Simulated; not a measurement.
Program: an electronic-structure code.

input.yaml

```yaml
crystal:
  lattice:
    - [4.623617, -5.319911, 0.0]
    - [4.623617, 5.319911, 0.0]
    - [-3.974823, 0.0, 14.808354]
  atoms:
    - { symbol: Na, position: [-0.10099924, 0.80087945, 0.42429799] }
    - { symbol: Na, position: [0.38654862, 0.83870504, 0.17876118] }
    - { symbol: Na, position: [0.69082631, 0.4333923, 0.53203417] }
    - { symbol: Na, position: [0.98416269, -0.12902761, 0.95402656] }
    - { symbol: Na, position: [0.44639129, -0.11118231, 0.65137545] }
    - { symbol: Na, position: [0.9330463, 0.47558164, 0.8438341] }
    - { symbol: Na, position: [0.39158839, 0.40518136, 0.25850329] }
    - { symbol: Na, position: [0.28186307, 0.41772053, 0.67329099] }
    - { symbol: Na, position: [0.55554285, 0.52544989, -0.05102983] }
    - { symbol: Na, position: [0.4486255, 0.93887657, 0.40286511] }
    - { symbol: Na, position: [-0.15389708, 0.39736127, 0.17203266] }
    - { symbol: Ge, position: [0.88478084, 0.85496864, 0.15741787] }
    - { symbol: Ge, position: [0.08131021, 0.30040463, 0.37777775] }
    - { symbol: Ge, position: [0.26049256, 0.10371684, 0.84208361] }
    - { symbol: Ge, position: [0.86083221, 0.81881406, 0.63140504] }
    - { symbol: S, position: [0.07512886, 0.69367308, 0.55594806] }
    - { symbol: S, position: [0.72826566, 0.23404313, 0.35108396] }
    - { symbol: S, position: [0.18162531, 0.31218938, 0.95003509] }
    - { symbol: S, position: [0.60804974, 0.82170757, 0.51855394] }
    - { symbol: S, position: [1.04514839, 0.64558112, 0.09317739] }
    - { symbol: S, position: [0.24279302, 0.21292308, 0.49872793] }
    - { symbol: S, position: [0.16648099, 0.57387984, 0.34166306] }
    - { symbol: S, position: [0.66889828, 0.67828965, 0.21545944] }
    - { symbol: S, position: [0.74127849, 0.67665523, 0.7282371] }
    - { symbol: S, position: [0.52676173, 0.28933578, 0.80286616] }
    - { symbol: S, position: [0.13234015, 1.02174897, 0.27052792] }
    - { symbol: S, position: [1.04488323, 0.14735364, 0.71860021] }
    - { symbol: S, position: [0.81382515, 0.07575678, 0.06489041] }
    - { symbol: S, position: [0.28276825, 0.8039825, 0.84187847] }
total_charge: -1
basis:
  ecutwfc: 420.0
kpoints:
  mp_grid: { grid: [2, 2, 1] }
hamiltonian:
  xc: pbe
scf:
  occupations: { method: fermi_dirac, width: 0.05 }
  lower_state_search: "off"
  max_iter: 85
md:
  timestep: 3.0
  n_steps: 25
  ensemble: nvt
  temperature: 1920.0
  initial_velocities: maxwell_boltzmann
  seed: 650397
  friction: 0.005
```

Run as:

```bash
$ dft run input.yaml --threads 2 --pin off --max-ram 5120MiB --backend cpu --events-out ev --progress --plain --runs-dir out
```

What happens when this is run?

The program refused the input.

```
Error: YAML parse error: error: line 50 column 13: unknown variant `nvt`, expected one of nve, nve_milne, nvt_langevin, nvt_nose_hoover, npt_langevin
  --> <input>:50:13
   |
48 |   timestep: 3.0
49 |   n_steps: 25
50 |   ensemble: nvt
   |             ^ unknown variant `nvt`, expected one of nve, nve_milne, nvt_langevin, nvt_nose_hoover, npt_langevin
51 |   temperature: 1920.0
52 |   initial_velocities: maxwell_boltzmann
```

The PBE dynamics run behind this (29 atoms in its input) lasted 0.02 s of wall time on 2 threads of Intel Xeon 6975P-C (Granite Rapids). The host was shared with other jobs. The program was a development build.
